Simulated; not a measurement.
# Molecular dynamics of K$_{3}$Tl$_{2}$P$_{2}$C$_{2}$O$_{14}$, charge -1

Input file:

```yaml
crystal:
  lattice:
    - [5.660739, 0.0, 0.0]
    - [0.0, 7.326024, 0.0]
    - [-0.218464, 0.0, 10.038504]
  atoms:
    - { symbol: K, position: [0.75989, 0.016967, 0.774341] }
    - { symbol: K, position: [0.24011, 0.516967, 0.225659] }
    - { symbol: K, position: [0.24011, 0.983033, 0.225659] }
    - { symbol: Tl, position: [0.230033, 0.75, 0.630358] }
    - { symbol: Tl, position: [0.769967, 0.25, 0.369642] }
    - { symbol: P, position: [0.285289, 0.25, 0.574547] }
    - { symbol: P, position: [0.714711, 0.75, 0.425453] }
    - { symbol: C, position: [0.271998, 0.75, 0.906294] }
    - { symbol: C, position: [0.728002, 0.25, 0.093706] }
    - { symbol: O, position: [0.702512, 0.25, 0.967843] }
    - { symbol: O, position: [0.062419, 0.75, 0.844202] }
    - { symbol: O, position: [0.458752, 0.75, 0.825802] }
    - { symbol: O, position: [0.214558, 0.076423, 0.655945] }
    - { symbol: O, position: [0.214558, 0.423577, 0.655945] }
    - { symbol: O, position: [0.831963, 0.75, 0.569712] }
    - { symbol: O, position: [0.567398, 0.25, 0.558481] }
    - { symbol: O, position: [0.432602, 0.75, 0.441519] }
    - { symbol: O, position: [0.168037, 0.25, 0.430288] }
    - { symbol: O, position: [0.785442, 0.576423, 0.344055] }
    - { symbol: O, position: [0.785442, 0.923577, 0.344055] }
    - { symbol: O, position: [0.541248, 0.25, 0.174198] }
    - { symbol: O, position: [0.937581, 0.25, 0.155798] }
    - { symbol: O, position: [0.297488, 0.75, 0.032157] }
total_charge: -1
basis:
  ecutwfc: 420.0
kpoints:
  mp_grid: { grid: [2, 1, 1] }
hamiltonian:
  xc: pbe
  dispersion: d3bj
scf:
  occupations: { method: fermi_dirac, width: 0.05 }
  lower_state_search: "off"
md:
  timestep: 1
  n_steps: 200
  ensemble: nvt_langevin
  temperature: 900.0
  initial_velocities: maxwell_boltzmann
  seed: 246654
  friction: 0.01
```

Command:

```bash
$ dft run input.yaml --threads 1 --pin off --max-ram 3072MiB --backend cpu --events-out ev --progress --plain --runs-dir out
```

It starts from an unrelaxed structure (largest force component 1.97 eV/Å).

Output, in part (step lines):

```
md step     0: t =     0.00 fs  T =   860.9 K  F+E_penalty+E_count = -37461.43725287 eV  E_kin = 2.559348 eV  (13 SCF iters)
md step     1: t =     1.00 fs  T =   899.9 K  F+E_penalty+E_count = -37461.43540460 eV  E_kin = 2.675298 eV  (10 SCF iters)
md step     2: t =     2.00 fs  T =   886.4 K  F+E_penalty+E_count = -37461.40033212 eV  E_kin = 2.635380 eV  (10 SCF iters)
md step     3: t =     3.00 fs  T =   841.9 K  F+E_penalty+E_count = -37461.33816878 eV  E_kin = 2.502987 eV  (9 SCF iters)
md step     4: t =     4.00 fs  T =   779.8 K  F+E_penalty+E_count = -37461.26833267 eV  E_kin = 2.318476 eV  (9 SCF iters)
md step     5: t =     5.00 fs  T =   789.9 K  F+E_penalty+E_count = -37461.20545000 eV  E_kin = 2.348388 eV  (7 SCF iters)
md step     6: t =     6.00 fs  T =   797.9 K  F+E_penalty+E_count = -37461.15287672 eV  E_kin = 2.372196 eV  (7 SCF iters)
md step     7: t =     7.00 fs  T =   796.2 K  F+E_penalty+E_count = -37461.10357199 eV  E_kin = 2.367069 eV  (7 SCF iters)
[... lines left out ...]
md step   200: t =   200.00 fs  T =   599.4 K  F+E_penalty+E_count = -37459.16557364 eV  E_kin = 1.781997 eV  (9 SCF iters)
```

The steps, from the saved trajectory:

```
time (fs)  T (K)  potential energy less start (eV)
      0.0    861                             0.000
      6.0    798                             0.284
     12.0    777                             0.529
     18.0    782                             0.637
     24.0    742                             0.896
     30.0    595                             1.196
     36.0    578                             1.364
     42.0    736                             1.141
     48.0    670                             1.383
     54.0    644                             1.330
     60.0    699                             1.108
     66.0    796                             1.041
     72.0    916                             1.013
     78.0    765                             1.299
     84.0    755                             1.224
     90.0    611                             1.545
     96.0    701                             1.623
    102.0    731                             1.708
    108.0    696                             2.129
    114.0    898                             1.637
    120.0    706                             2.130
    126.0    816                             2.026
    132.0    840                             1.857
    138.0    674                             2.072
    144.0    555                             2.268
    150.0    709                             1.972
    156.0    732                             2.024
    162.0    580                             2.480
    168.0    615                             2.503
    174.0    675                             2.426
    180.0    587                             2.381
    186.0    559                             2.332
    192.0    534                             2.320
    198.0    640                             2.225
```

The run went to its last step. The mean temperature of the second half is 24 % below the set value. A run of 0.2 ps of so small a system gives no equilibrium averages. Limits of this set-up: coarse k mesh, charged cell in a uniform background, uncorrected.

Mean squared displacements from the first frame to the last, about the centre of mass: K 0.48 Å², Tl 0.30 Å², P 0.09 Å², C 0.23 Å², O 0.52 Å².

Last frame:

```xyz
23
Lattice="5.6607 0.0000 0.0000 0.0000 7.3260 0.0000 -0.2185 0.0000 10.0385" Properties=species:S:1:pos:R:3
K 3.548 0.027 7.769
K 1.577 3.842 2.050
K 2.255 7.231 1.653
Tl 0.913 5.342 5.891
Tl 4.812 1.658 4.002
P 1.909 1.703 5.298
P 4.060 5.537 4.184
C 1.109 5.429 8.650
C 4.756 1.705 0.729
O 5.318 1.551 9.822
O -0.042 5.417 7.957
O 2.175 5.198 7.950
O 1.253 0.649 6.350
O 1.073 3.046 5.352
O 4.476 5.863 5.638
O 3.491 1.883 5.739
O 2.430 5.605 4.135
O 1.910 1.266 3.737
O 4.359 4.080 3.840
O 4.518 6.552 3.126
O 3.489 1.615 0.757
O 5.360 2.189 1.898
O 1.452 5.499 -0.158
```

The run took 13 min on 1 thread of Intel(R) Xeon(R) Platinum 8488C (Sapphire Rapids), with other jobs on the host, peak memory 0.76 GiB.
